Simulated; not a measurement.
**Os3RuC3: what a guessed cell relaxes into**

Aim: relax a trial structure of Os3RuC3 and see where it ends.

Program: an electronic-structure code. Level of theory: DFT PBE, scalar-relativistic, plane waves, PAW. These are calculated values, not measurements.

**1. The starting structure**

Symmetry: Pm-3m, No. 221, cubic system. Conventional cell: a = 4.381 Å, b = 4.381 Å, c = 4.381 Å, α = 90.00°, β = 90.00°, γ = 90.00°. Around Ru (site symmetry m-3m) lie 6 C at 2.19 Å. Os (site symmetry 4/mmm) is surrounded by 4 C at 2.19 Å. Around C (site symmetry 4/mmm) lie 2 Ru at 2.19 Å and 4 Os at 2.19 Å.

As a file:

```cif
data_structure
_symmetry_space_group_name_H-M 'Pm-3m'
_symmetry_Int_Tables_number 221
_cell_length_a 4.3809
_cell_length_b 4.3809
_cell_length_c 4.3809
_cell_angle_alpha 90.000
_cell_angle_beta 90.000
_cell_angle_gamma 90.000
_cell_volume 84.08
loop_
_atom_site_label
_atom_site_type_symbol
_atom_site_symmetry_multiplicity
_atom_site_Wyckoff_symbol
_atom_site_fract_x
_atom_site_fract_y
_atom_site_fract_z
_atom_site_occupancy
Ru1 Ru 1 b 0.50000 0.50000 0.50000 1
Os1 Os 3 d 0.00000 0.50000 0.00000 1
C1 C 3 c 0.50000 0.00000 0.50000 1
```

The cell is invented: species swapped into a database cell of LiCu3O3 (Pm-3m, No. 221), with Ru on the Li sites, Os on the Cu sites and C on the O sites. Lengths come from tabulated atomic sizes and are only a guess.

**2. A first look at the guess**

The input, input.yaml:

```yaml
crystal:
  lattice:
    - [4.38087714, 0.0, 0.0]
    - [0.0, 4.38087714, 0.0]
    - [0.0, 0.0, 4.38087714]
  atoms:
    - { symbol: Ru, position: [0.5, 0.5, 0.5] }
    - { symbol: Os, position: [0.0, 0.5, 0.0] }
    - { symbol: Os, position: [0.0, 0.0, 0.5] }
    - { symbol: Os, position: [0.5, 0.0, 0.0] }
    - { symbol: C, position: [0.5, 0.0, 0.5] }
    - { symbol: C, position: [0.5, 0.5, 0.0] }
    - { symbol: C, position: [0.0, 0.5, 0.5] }
basis:
  ecutwfc: 420
kpoints:
  mp_grid: { grid: [4, 4, 4] }
hamiltonian:
  xc: pbe
scf:
  occupations: { method: gaussian, width: 0.1 }
  lower_state_search: "off"
output:
  forces: true
  stress: true
  eigenvalues: true
```

Command:

```
dft run input.yaml --threads 1 --pin off --max-ram 2048MiB --backend cpu --events-out ev --progress --plain --runs-dir out
```

The program printed, cut to the lines that bear on the results:

```text
Warning: RAYON_NUM_THREADS=1 ignored (pool sized by the plan → 1); use --threads N
[...]
Pseudopotentials: kind: paw
Pseudopotential: Ru, paw, valence charge 16, recommended cutoff 420 eV (normal), Ru.paw
Pseudopotential: Os, paw, valence charge 16, recommended cutoff 420 eV (normal), Os.paw
Pseudopotential: C, paw, valence charge 4, recommended cutoff 420 eV (normal), C.paw
Functional definition: PBE
[...]
Crystal: 7 atoms, lattice volume = 84.078 Å³
Basis set: ecut = 420 eV, 1647 PW (Γ), exchange–correlation on 60×60×60 points (8 copies of the dense FFT grid, shifted against one another)
Bands: 46, of which v1, the nominal top of the filled ones, is band 38 counted from 1 (37 counted from 0)
Symmetry: 48 space group operations
Space group: Pm-3m (ITA 221), of the structure as read, at distance tolerance 4.4e-5 Å
k-points: 10 of 64
[...]
SCF iter   1: F=—  HF=-40777.277865 eV  |F-HF|=—  |Δ(HF+E_count)|=         —  Δρ=1.94e-2  dr2=5.84e-1  ethr=1.77e-3  ⟨swp⟩=5.3  Hψ=1495  notcnv=0
[...]
SCF iter   8: F=-40777.239609 eV  HF=-40777.239609 eV  |F-HF|=5.69e-8  |Δ(HF+E_count)|=   1.98e-8  Δρ=6.34e-6  dr2=6.29e-8  ethr=1.32e-10  ⟨swp⟩=6.4  Hψ=1592  notcnv=0
[...]
SCF converged after 8 iterations
Free energy (F): -40777.239609 eV
[...]
E sigma→0 (E₀):  -40777.207391 eV
Entropy (-TS):   -0.064437 eV (-9.205 meV/atom)
Fermi energy:    19.154308 eV
[...]
--- Forces (eV/Å), atoms counted from 1 ---
  atom   1  Ru     0.00000000    -0.00000000     0.00000000
  atom   2  Os     0.00000000     0.00000000    -0.00000000
  atom   3  Os     0.00000000     0.00000000     0.00000000
  atom   4  Os     0.00000000    -0.00000000    -0.00000000
  atom   5  C     -0.00000000    -0.00000000    -0.00000000
  atom   6  C     -0.00000000    -0.00000000     0.00000000
  atom   7  C      0.00000000     0.00000000     0.00000000
[...]
--- Stress (GPa, compression-positive) ---
      -25.645883       0.000000      -0.000000
        0.000000     -25.645883       0.000000
        0.000000       0.000000     -25.645883
  P = ⅓ Tr σ = -25.6459 GPa (-256.459 kbar)
--- Band table (eV; the first three rows and the last of 10) ---
[...]
```

Wall time 2.1 s (1 thread of Arm Neoverse V2, shared host); peak memory 0.35 GiB.

From the probe: pressure -25.6 GPa, largest force 0.00 eV/Å, gap on this mesh none (metal). A cheap, loose relaxation comes first.

**3. Rough relaxation on the coarse mesh**

Changes to input.yaml since step 2:

```diff
@@ -26 +26,6 @@
   eigenvalues: true
+relax:
+  adjacent_minimum: "off"
+  f_tol: 0.04
+  max_steps: 70
+  cell: { stress_tol: 0.4 }
```

Command:

```
dft run input.yaml --threads 1 --pin off --max-ram 2048MiB --backend cpu --events-out ev --progress --plain --runs-dir out
```

The program printed:

```text
Warning: RAYON_NUM_THREADS=1 ignored (pool sized by the plan → 1); use --threads N
Engine: dft, aarch64-unknown-linux-gnu
[... 5 set-up lines as earlier in the session ...]
  parameter kappa = 0.804
  parameter beta = 0.06672455060314922
  exchange = pbe_x(kappa = kappa, mu = beta*pi^2/3)
  correlation = pbe_c(beta = beta)
Crystal: 7 atoms, lattice volume = 84.078 Å³
Basis set: ecut = 420 eV, 1647 PW (Γ), exchange–correlation on 60×60×60 points (8 copies of the dense FFT grid, shifted against one another)
Bands: 46, of which v1, the nominal top of the filled ones, is band 38 counted from 1 (37 counted from 0)
[... 2 set-up lines as earlier in the session ...]
k-points: 10 of 64
Non-local potential: Ru, projectors of the file, l = 0: 3, l = 1: 2, l = 2: 2, l = 3: 1
Non-local potential: Os, projectors of the file, l = 0: 3, l = 1: 2, l = 2: 2, l = 3: 1
Non-local potential: C, projectors of the file, l = 0: 2, l = 1: 2, l = 2: 1
PAW form: soft (Blöchl's): semilocal exchange-correlation on the pseudo side does not see the compensation charge
PAW one-centre angular grid: Ru, 590 points (default); XC on 64 Gauss nodes
PAW one-centre angular grid: Os, 590 points (default); XC on 64 Gauss nodes
PAW one-centre angular grid: C, 110 points (default); XC on 64 Gauss nodes
Initial density: superposition of atomic densities (neutral atoms: chi_scale 0, normalization atom), corrected by the library's trained network
Initial wavefunctions: pseudopotential atomic-orbital guess
Functional: x = pbe(κ = 0.804, μ = 0.2195149727645171), c = pbe(β = 0.06672455060314922)
SCF iter   1: F=—  HF=-40777.277865 eV  |F-HF|=—  |Δ(HF+E_count)|=         —  Δρ=1.94e-2  dr2=5.84e-1  ethr=1.77e-3  ⟨swp⟩=5.3  Hψ=1495  notcnv=0
preconditioner: auto → Kerker (q_TF=auto, 2.683 Å⁻¹)  [metal: Δε(μ)=0.025 eV  Ē_g=6.553 eV  σ=0.100 eV  W_gap=0.14  n_scr=26 (ndim 8)  ℏωp=26.9 eV  f_vac=0.000  D(μ)=12.01/eV (n_scr^D=178)]
SCF iter   2: F=—  HF=-40777.248913 eV  |F-HF|=—  |Δ(HF+E_count)|=   2.90e-2  Δρ=9.50e-3  dr2=1.42e-1  ethr=7.68e-4  ⟨swp⟩=1.0  Hψ=540  notcnv=0
SCF iter   3: F=—  HF=-40777.239733 eV  |F-HF|=—  |Δ(HF+E_count)|=   9.18e-3  Δρ=1.31e-3  dr2=7.71e-4  ethr=1.87e-4  ⟨swp⟩=1.7  Hψ=462  notcnv=0
SCF iter   4: F=—  HF=-40777.239597 eV  |F-HF|=—  |Δ(HF+E_count)|=   1.36e-4  Δρ=3.95e-4  dr2=3.52e-4  ethr=1.01e-6  ⟨swp⟩=2.1  Hψ=677  notcnv=0
SCF iter   5: F=—  HF=-40777.239570 eV  |F-HF|=—  |Δ(HF+E_count)|=   2.69e-5  Δρ=9.05e-5  dr2=6.89e-6  ethr=4.63e-7  ⟨swp⟩=1.3  Hψ=449  notcnv=0
SCF iter   6: F=—  HF=-40777.239610 eV  |F-HF|=—  |Δ(HF+E_count)|=   3.91e-5  Δρ=3.47e-5  dr2=2.03e-6  ethr=9.07e-9  ⟨swp⟩=2.0  Hψ=686  notcnv=0
SCF iter   7: F=—  HF=-40777.239609 eV  |F-HF|=—  |Δ(HF+E_count)|=   1.29e-7  Δρ=1.88e-5  dr2=5.38e-7  ethr=2.68e-9  ⟨swp⟩=1.8  Hψ=480  notcnv=0
SCF iter   8: F=-40777.239609 eV  HF=-40777.239609 eV  |F-HF|=5.69e-8  |Δ(HF+E_count)|=   1.98e-8  Δρ=6.34e-6  dr2=6.29e-8  ethr=1.32e-10  ⟨swp⟩=6.4  Hψ=1592  notcnv=0
SCF 1 converged in 8 iterations: F = -40777.239609 eV  dr2 = 6.29e-8
relax step   1: F+E_penalty+E_count = -40777.23960937 eV  Δ(F+E_penalty+E_count) = +0.000e0 eV  max|allowed force component| = 2.123e-28 eV/Å  Δτ_max = 0.0000 Å  P = -25.646 GPa  Ω = 84.078 Å³  (8 SCF iters, dr2 threshold 1.00e-7 eV, accepted)
Crystal: 7 atoms, lattice volume = 73.245 Å³
Basis set: ecut = 420 eV, 1365 PW (Γ), exchange–correlation on 60×60×60 points (8 copies of the dense FFT grid, shifted against one another)
Initial density: handed on by an earlier stage of this run
Initial wavefunctions: those handed on with the density
iter 1 solved again at ethr=2.00e-3 eV; its pass at ethr=3.10e-3 eV (dr2=1.52e0 eV) is discarded
SCF iter   1: F=—  HF=-40777.964334 eV  |F-HF|=—  |Δ(HF+E_count)|=         —  Δρ=3.84e-2  dr2=1.52e0  ethr=2.00e-3  ⟨swp⟩=1.0  Hψ=2375  notcnv=0
preconditioner: auto → Kerker (q_TF=auto, 2.745 Å⁻¹)  [metal: Δε(μ)=0.035 eV  Ē_g=7.654 eV  σ=0.100 eV  W_gap=0.19  n_scr=26 (ndim 8)  ℏωp=28.8 eV  f_vac=0.000  D(μ)=9.32/eV (n_scr^D=146)]
SCF iter   2: F=—  HF=-40777.792847 eV  |F-HF|=—  |Δ(HF+E_count)|=   1.71e-1  Δρ=1.91e-2  dr2=3.82e-1  ethr=1.99e-3  ⟨swp⟩=1.9  Hψ=530  notcnv=0
SCF iter   3: F=—  HF=-40777.722071 eV  |F-HF|=—  |Δ(HF+E_count)|=   7.08e-2  Δρ=2.65e-3  dr2=7.54e-3  ethr=5.03e-4  ⟨swp⟩=2.0  Hψ=743  notcnv=0
SCF iter   4: F=—  HF=-40777.720792 eV  |F-HF|=—  |Δ(HF+E_count)|=   1.28e-3  Δρ=6.42e-4  dr2=4.50e-4  ethr=9.92e-6  ⟨swp⟩=1.7  Hψ=580  notcnv=0  defer=1
SCF iter   5: F=—  HF=-40777.720787 eV  |F-HF|=—  |Δ(HF+E_count)|=   5.33e-6  Δρ=1.55e-4  dr2=2.22e-5  ethr=5.92e-7  ⟨swp⟩=1.9  Hψ=495  notcnv=0  defer=1
SCF iter   6: F=—  HF=-40777.720785 eV  |F-HF|=—  |Δ(HF+E_count)|=   2.52e-6  Δρ=3.32e-5  dr2=7.79e-7  ethr=2.92e-8  ⟨swp⟩=2.0  Hψ=654  notcnv=0  defer=1
SCF iter   7: F=-40777.720784 eV  HF=-40777.720784 eV  |F-HF|=2.77e-8  |Δ(HF+E_count)|=   4.64e-8  Δρ=6.49e-6  dr2=5.40e-8  ethr=9.21e-10  ⟨swp⟩=7.7  Hψ=1629  notcnv=0
SCF 2 converged in 7 iterations: F = -40777.720784 eV  dr2 = 5.40e-8
relax step   2: F+E_penalty+E_count = -40777.72078444 eV  Δ(F+E_penalty+E_count) = -4.812e-1 eV  max|allowed force component| = 5.605e-29 eV/Å  Δτ_max = 0.0000 Å  P = +17.572 GPa  Ω = 73.245 Å³  energy of the carried Pulay correction = +1.714e-2 eV  (7 SCF iters, dr2 threshold 7.00e-7 eV, accepted)
Crystal: 7 atoms, lattice volume = 77.294 Å³
Basis set: ecut = 420 eV, 1503 PW (Γ), exchange–correlation on 60×60×60 points (8 copies of the dense FFT grid, shifted against one another)
iter 1 solved again at ethr=3.63e-4 eV; its pass at ethr=3.10e-3 eV (dr2=2.76e-1 eV) is discarded
SCF iter   1: F=—  HF=-40777.937645 eV  |F-HF|=—  |Δ(HF+E_count)|=         —  Δρ=1.60e-2  dr2=2.82e-1  ethr=3.63e-4  ⟨swp⟩=1.2  Hψ=2007  notcnv=0
preconditioner: auto → Kerker (q_TF=auto, 2.721 Å⁻¹)  [metal: Δε(μ)=0.046 eV  Ē_g=7.169 eV  σ=0.100 eV  W_gap=0.25  n_scr=26 (ndim 8)  ℏωp=28.0 eV  f_vac=0.000  D(μ)=11.92/eV (n_scr^D=178)]
SCF iter   2: F=—  HF=-40777.903076 eV  |F-HF|=—  |Δ(HF+E_count)|=   3.46e-2  Δρ=7.56e-3  dr2=6.41e-2  ethr=3.63e-4  ⟨swp⟩=1.3  Hψ=464  notcnv=0
SCF iter   3: F=—  HF=-40777.890054 eV  |F-HF|=—  |Δ(HF+E_count)|=   1.30e-2  Δρ=1.09e-3  dr2=1.31e-3  ethr=8.43e-5  ⟨swp⟩=2.0  Hψ=604  notcnv=0
SCF iter   4: F=—  HF=-40777.889836 eV  |F-HF|=—  |Δ(HF+E_count)|=   2.18e-4  Δρ=2.70e-4  dr2=4.82e-5  ethr=1.73e-6  ⟨swp⟩=2.1  Hψ=803  notcnv=0
SCF iter   5: F=—  HF=-40777.889884 eV  |F-HF|=—  |Δ(HF+E_count)|=   4.77e-5  Δρ=9.61e-5  dr2=1.19e-5  ethr=6.35e-8  ⟨swp⟩=2.0  Hψ=666  notcnv=0
SCF iter   6: F=-40777.889882 eV  HF=-40777.889883 eV  |F-HF|=2.03e-7  |Δ(HF+E_count)|=   1.06e-6  Δρ=1.62e-5  dr2=2.76e-7  ethr=9.21e-10  ⟨swp⟩=3.4  Hψ=1647  notcnv=0
SCF 3 converged in 6 iterations: F = -40777.889882 eV  dr2 = 2.76e-7
relax step   3: F+E_penalty+E_count = -40777.88988234 eV  Δ(F+E_penalty+E_count) = -1.691e-1 eV  max|allowed force component| = 7.197e-29 eV/Å  Δτ_max = 0.0000 Å  P = -2.669 GPa  Ω = 77.294 Å³  energy of the carried Pulay correction = +1.046e-2 eV  (6 SCF iters, dr2 threshold 7.00e-7 eV, accepted)
Crystal: 7 atoms, lattice volume = 76.734 Å³
iter 1 solved again at ethr=7.18e-6 eV; its pass at ethr=3.10e-3 eV (dr2=5.46e-3 eV) is discarded
SCF iter   1: F=—  HF=-40777.896588 eV  |F-HF|=—  |Δ(HF+E_count)|=         —  Δρ=2.12e-3  dr2=4.91e-3  ethr=7.18e-6  ⟨swp⟩=2.5  Hψ=1884  notcnv=0
preconditioner: auto → Kerker (q_TF=auto, 2.724 Å⁻¹)  [metal: Δε(μ)=0.030 eV  Ē_g=7.234 eV  σ=0.100 eV  W_gap=0.17  n_scr=26 (ndim 8)  ℏωp=28.1 eV  f_vac=0.000  D(μ)=12.25/eV (n_scr^D=202)]
SCF iter   2: F=—  HF=-40777.896015 eV  |F-HF|=—  |Δ(HF+E_count)|=   5.73e-4  Δρ=1.02e-3  dr2=1.17e-3  ethr=6.46e-6  ⟨swp⟩=1.3  Hψ=464  notcnv=0
SCF iter   3: F=—  HF=-40777.895796 eV  |F-HF|=—  |Δ(HF+E_count)|=   2.19e-4  Δρ=1.36e-4  dr2=2.15e-5  ethr=1.54e-6  ⟨swp⟩=2.0  Hψ=607  notcnv=0
SCF iter   4: F=—  HF=-40777.895848 eV  |F-HF|=—  |Δ(HF+E_count)|=   5.20e-5  Δρ=3.88e-5  dr2=1.65e-6  ethr=2.82e-8  ⟨swp⟩=2.0  Hψ=631  notcnv=0
iter 5 did not close the SCF: its close was put off for the readings that it lacked (scf_convergence_deferred on its scf_iter line)
SCF iter   5: F=-40777.895848 eV  HF=-40777.895848 eV  |F-HF|=4.76e-8  |Δ(HF+E_count)|=   1.63e-7  Δρ=7.45e-6  dr2=6.09e-8  ethr=2.18e-9  ⟨swp⟩=1.9  Hψ=528  notcnv=0
SCF iter   6: F=-40777.895848 eV  HF=-40777.895848 eV  |F-HF|=8.29e-10  |Δ(HF+E_count)|=   3.24e-9  Δρ=1.45e-6  dr2=1.79e-9  ethr=8.01e-11  ⟨swp⟩=1.9  Hψ=1383  notcnv=0
SCF 4 converged in 6 iterations: F = -40777.895848 eV  dr2 = 1.79e-9
relax step   4: F+E_penalty+E_count = -40777.89584762 eV  Δ(F+E_penalty+E_count) = -5.965e-3 eV  max|allowed force component| = 2.233e-29 eV/Å  Δτ_max = 0.0000 Å  P = -0.215 GPa  Ω = 76.734 Å³  energy of the carried Pulay correction = +1.137e-2 eV  (6 SCF iters, dr2 threshold 7.00e-7 eV, accepted)
Initial wavefunctions: pseudopotential atomic-orbital guess (no wavefunctions were taken with the density)
iter 1 solved again at ethr=2.28e-7 eV; its pass at ethr=3.10e-3 eV (dr2=1.73e-4 eV) is discarded
SCF iter   1: F=—  HF=-40777.885817 eV  |F-HF|=—  |Δ(HF+E_count)|=         —  Δρ=3.98e-4  dr2=2.17e-5  ethr=2.28e-7  ⟨swp⟩=3.0  Hψ=2640  notcnv=0
preconditioner: auto → Kerker (q_TF=auto, 2.724 Å⁻¹)  [metal: Δε(μ)=0.026 eV  Ē_g=7.232 eV  σ=0.100 eV  W_gap=0.15  n_scr=26 (ndim 8)  ℏωp=28.1 eV  f_vac=0.000  D(μ)=12.27/eV (n_scr^D=202)]
SCF iter   2: F=—  HF=-40777.885885 eV  |F-HF|=—  |Δ(HF+E_count)|=   6.77e-5  Δρ=2.11e-4  dr2=5.27e-6  ethr=2.85e-8  ⟨swp⟩=1.8  Hψ=601  notcnv=0
SCF iter   3: F=—  HF=-40777.885885 eV  |F-HF|=—  |Δ(HF+E_count)|=   5.26e-7  Δρ=1.67e-5  dr2=4.72e-8  ethr=6.93e-9  ⟨swp⟩=2.0  Hψ=795  notcnv=0
iter 4 did not close the SCF: its close was put off for the readings that it lacked (scf_convergence_deferred on its scf_iter line)
SCF iter   4: F=-40777.885885 eV  HF=-40777.885885 eV  |F-HF|=3.29e-9  |Δ(HF+E_count)|=   4.17e-8  Δρ=2.19e-6  dr2=4.38e-9  ethr=6.21e-11  ⟨swp⟩=2.4  Hψ=714  notcnv=0
iter 5 did not close the SCF: its close was put off for the readings that it lacked (scf_convergence_deferred on its scf_iter line)
SCF iter   5: F=-40777.885885 eV  HF=-40777.885885 eV  |F-HF|=1.75e-10  |Δ(HF+E_count)|=  1.09e-10  Δρ=4.37e-7  dr2=2.20e-10  ethr=5.77e-12  ⟨swp⟩=1.4  Hψ=477  notcnv=0
SCF iter   6: F=-40777.885885 eV  HF=-40777.885885 eV  |F-HF|=7.28e-12  |Δ(HF+E_count)|=  4.37e-11  Δρ=1.11e-7  dr2=1.70e-11  ethr=1.00e-12  ⟨swp⟩=2.0  Hψ=1262  notcnv=0
SCF 5 converged in 6 iterations: F = -40777.885885 eV  dr2 = 1.70e-11
relax step   5: F+E_penalty+E_count = -40777.88588514 eV  Δ(F+E_penalty+E_count) = +9.962e-3 eV  max|allowed force component| = 1.555e-29 eV/Å  Δτ_max = 0.0000 Å  P = -0.283 GPa  Ω = 76.734 Å³  stress off target by 2.83e-1 GPa  SCF on the basis re-selected at this cell (its energy is not comparable with the rows above)  (6 SCF iters)
basis re-selected at this cell: Δ(F+E_penalty+E_count) = +9.962e-3 eV, ΔP = -0.068 GPa vs the last step (what re-selecting the basis moved, of the pressure what is left beyond the Pulay correction that the steps carried, after the strain that the cell walked since its last selection, with what the two solves' SCF thresholds leave and, on support functions, any second-order correction that the steps lacked; it is no measure of the basis error at this ecutwfc). This SCF's stress stands 2.83e-1 GPa from its target on what of the cell is left free (relax.cell.stress_tol is 4.00e-1 GPa) and its largest allowed force component is 1.56e-29 eV/Å (relax.f_tol is 4.00e-2 eV/Å): within both
SCF converged after 6 iterations
Free energy (F): -40777.885885 eV
Harris-Foulkes:  -40777.885885 eV  (|F-HF|=7.28e-12)
Internal energy: -40777.824550 eV  (E = F + TS)
E sigma→0 (E₀):  -40777.855218 eV
Entropy (-TS):   -0.061335 eV (-8.762 meV/atom)
Fermi energy:    21.516016 eV
--- Per-component energies (eV) ---
  E_band       = -351.013990
  E_kinetic    = 2472.640354
  E_local      = -4402.033992  (includes V_loc(G=0)·N_el)
  E_nonlocal   = 418.933988
  E_hartree    = 1648.992109
  E_xc         = -1133.417150
  E_vxc        = -1268.305998  (∫ρ·V_xc dr)
  E_paw        = -30793.855718  (= ΣΔE_a)
  E_vpaw       = -870.232162  (= ΣTr[D̂ρ^β])
  E_aug_tail   = -0.000425  (compensation charges beyond the density's cutoff)
  E_ewald      = -8989.083716
  E_smearing   = -0.061335  (= −TS)
  E_closure    = 0.000000  (closes the sum)
  Σ components = -40777.885885   (vs F -40777.885885, Δ=0.00e0)
--- Forces (eV/Å), atoms counted from 1 ---
  atom   1  Ru    -0.00000000     0.00000000     0.00000000
  atom   2  Os    -0.00000000    -0.00000000    -0.00000000
  atom   3  Os     0.00000000    -0.00000000    -0.00000000
  atom   4  Os    -0.00000000    -0.00000000     0.00000000
  atom   5  C     -0.00000000    -0.00000000     0.00000000
  atom   6  C     -0.00000000    -0.00000000     0.00000000
  atom   7  C     -0.00000000     0.00000000     0.00000000
  max |Σ_I F_I| component: 1.67e-29 eV/Å
--- Stress (GPa, compression-positive) ---
       -0.283081       0.000000       0.000000
        0.000000      -0.283081      -0.000000
        0.000000      -0.000000      -0.283081
  P = ⅓ Tr σ = -0.2831 GPa (-2.831 kbar)
--- Band table (eV; the first three rows and the last of 10) ---
  k-point 0: bands = ["-65.1429", "-65.1193", "-65.1193", "-51.6394", "-24.7827", "-24.7827", "-24.7827", "-24.7043", "-24.7043", "-24.7043", "-24.3019", "-24.3019", "-24.3019", "-21.7358", "-21.7358", "-21.7358", "6.2630", "8.0385", "8.0385", "15.1819", "15.7015", "15.7015", "15.7015", "16.5352", "16.5352", "16.5352", "18.2825", "18.2825", "18.2825", "19.3554", "19.3554", "19.3554", "19.5831", "19.5831", "20.4564", "20.4564", "20.4564", "20.9341", "21.3934", "21.3934", "21.9528", "21.9528", "21.9528", "22.5675", "22.5675", "22.5675"]
  k-point 1: bands = ["-65.1399", "-65.1223", "-65.1193", "-51.6395", "-24.7673", "-24.7673", "-24.7642", "-24.7104", "-24.7104", "-24.7053", "-24.3211", "-24.3102", "-24.3102", "-21.7409", "-21.7375", "-21.7375", "6.7783", "8.1917", "8.4609", "14.8782", "15.5305", "15.5305", "15.8644", "16.0008", "16.3759", "16.3759", "16.6110", "16.7882", "17.8135", "18.1559", "18.1559", "19.3334", "19.3334", "19.7552", "20.7717", "20.9346", "20.9346", "21.0168", "21.9540", "22.1920", "22.1920", "22.5706", "22.7674", "22.7674", "23.2692", "23.3709"]
  k-point 2: bands = ["-65.1350", "-65.1272", "-65.1193", "-51.6395", "-24.7440", "-24.7426", "-24.7426", "-24.7257", "-24.7257", "-24.7064", "-24.3422", "-24.3188", "-24.3188", "-21.7460", "-21.7393", "-21.7393", "7.7266", "7.9994", "9.0048", "13.9121", "14.9470", "15.1302", "15.4060", "15.4060", "16.1897", "16.1897", "16.5309", "16.6749", "16.9788", "18.0315", "18.0315", "19.3178", "19.3178", "19.8333", "19.9889", "20.7423", "21.7888", "21.7888", "21.8790", "21.8790", "21.9553", "22.5737", "23.1678", "23.1678", "24.5668", "24.8896"]
  k-point 9: bands = ["-65.1272", "-65.1272", "-65.1272", "-51.6395", "-24.8535", "-24.8535", "-24.8535", "-24.6018", "-24.6018", "-24.6018", "-24.5458", "-24.2369", "-24.2369", "-21.7332", "-21.7332", "-21.7332", "10.4588", "10.4588", "10.4588", "12.2190", "12.2745", "12.2745", "12.2745", "14.5230", "14.5230", "14.5230", "14.8929", "14.8929", "17.9639", "17.9639", "17.9639", "20.4054", "21.2001", "21.2001", "21.2306", "21.2306", "21.2306", "21.5481", "21.5481", "21.5481", "23.4640", "24.1603", "24.1603", "24.1603", "28.1962", "28.1962"]
--- Relaxed structure (4 steps of the walk, 4 accepted, 1 SCFs on fresh bases) ---
  F+E_penalty+E_count = -40777.88588514 eV   max|allowed force component| = 1.555e-29 eV/Å   (the final SCF, on the basis selected at the relaxed cell)
  cell:  # Å, volume = 76.7344 Å³
    - [4.249424549440397, 7.2222372914521344e-34, -2.8246972517679458e-33]
    - [1.2358050476484764e-33, 4.249424549440397, -5.135813185032629e-34]
    - [-2.8246972517679458e-33, -5.456801509097168e-34, 4.249424549440397]
  atoms:
    - { symbol: Ru, position: [0.5, 0.5, 0.5] }
    - { symbol: Os, position: [-1.995308157859313e-36, 0.5, 3.2709969804173353e-38] }
    - { symbol: Os, position: [-1.766338369251781e-36, 4.90649546779608e-38, 0.5] }
    - { symbol: Os, position: [0.5, -1.7990483397524341e-37, 3.2709969797437986e-38] }
    - { symbol: C, position: [0.5, -1.7990483394376894e-37, 0.5] }
    - { symbol: C, position: [0.5, 0.5, 1.4719486410754379e-37] }
    - { symbol: C, position: [-3.925196375730191e-37, 0.5, 0.5] }
```

Run time: 12 s. Hardware: 1 thread of Arm Neoverse V2, shared host; peak memory 0.36 GiB.

The steps of the relaxation:

```
step  energy from step 1 (eV/cell)  largest force component (eV/Å)  pressure (GPa)  volume (Å³)
   1                        0.0000                          0.0000          -25.65        84.08
   2                       -0.4812                          0.0000           17.57        73.24
   3                       -0.6503                          0.0000           -2.67        77.29
   4                       -0.6562                          0.0000           -0.22        76.73
   5                       -0.6463                          0.0000           -0.28        76.73
```

Step 1 is the start. Step 5 repeats the geometry before it on a plane-wave basis chosen anew for that cell, so its energy need not be comparable with the rows above.

|  | before | after | change |
| --- | --- | --- | --- |
| a (Å) | 4.381 | 4.249 | -3.0 % |
| b (Å) | 4.381 | 4.249 | -3.0 % |
| c (Å) | 4.381 | 4.249 | -3.0 % |
| volume (Å³/atom) | 12.01 | 10.96 | -8.7 % |
| shortest distance (Å) | 2.190 | 2.125 | -3.0 % |
| space group (0.01 Å) | Pm-3m | Pm-3m | same |

Forces and stress were held to the start's 48 operations: a distortion of lower symmetry was not tested.

(Continued in part 2 of 2.)
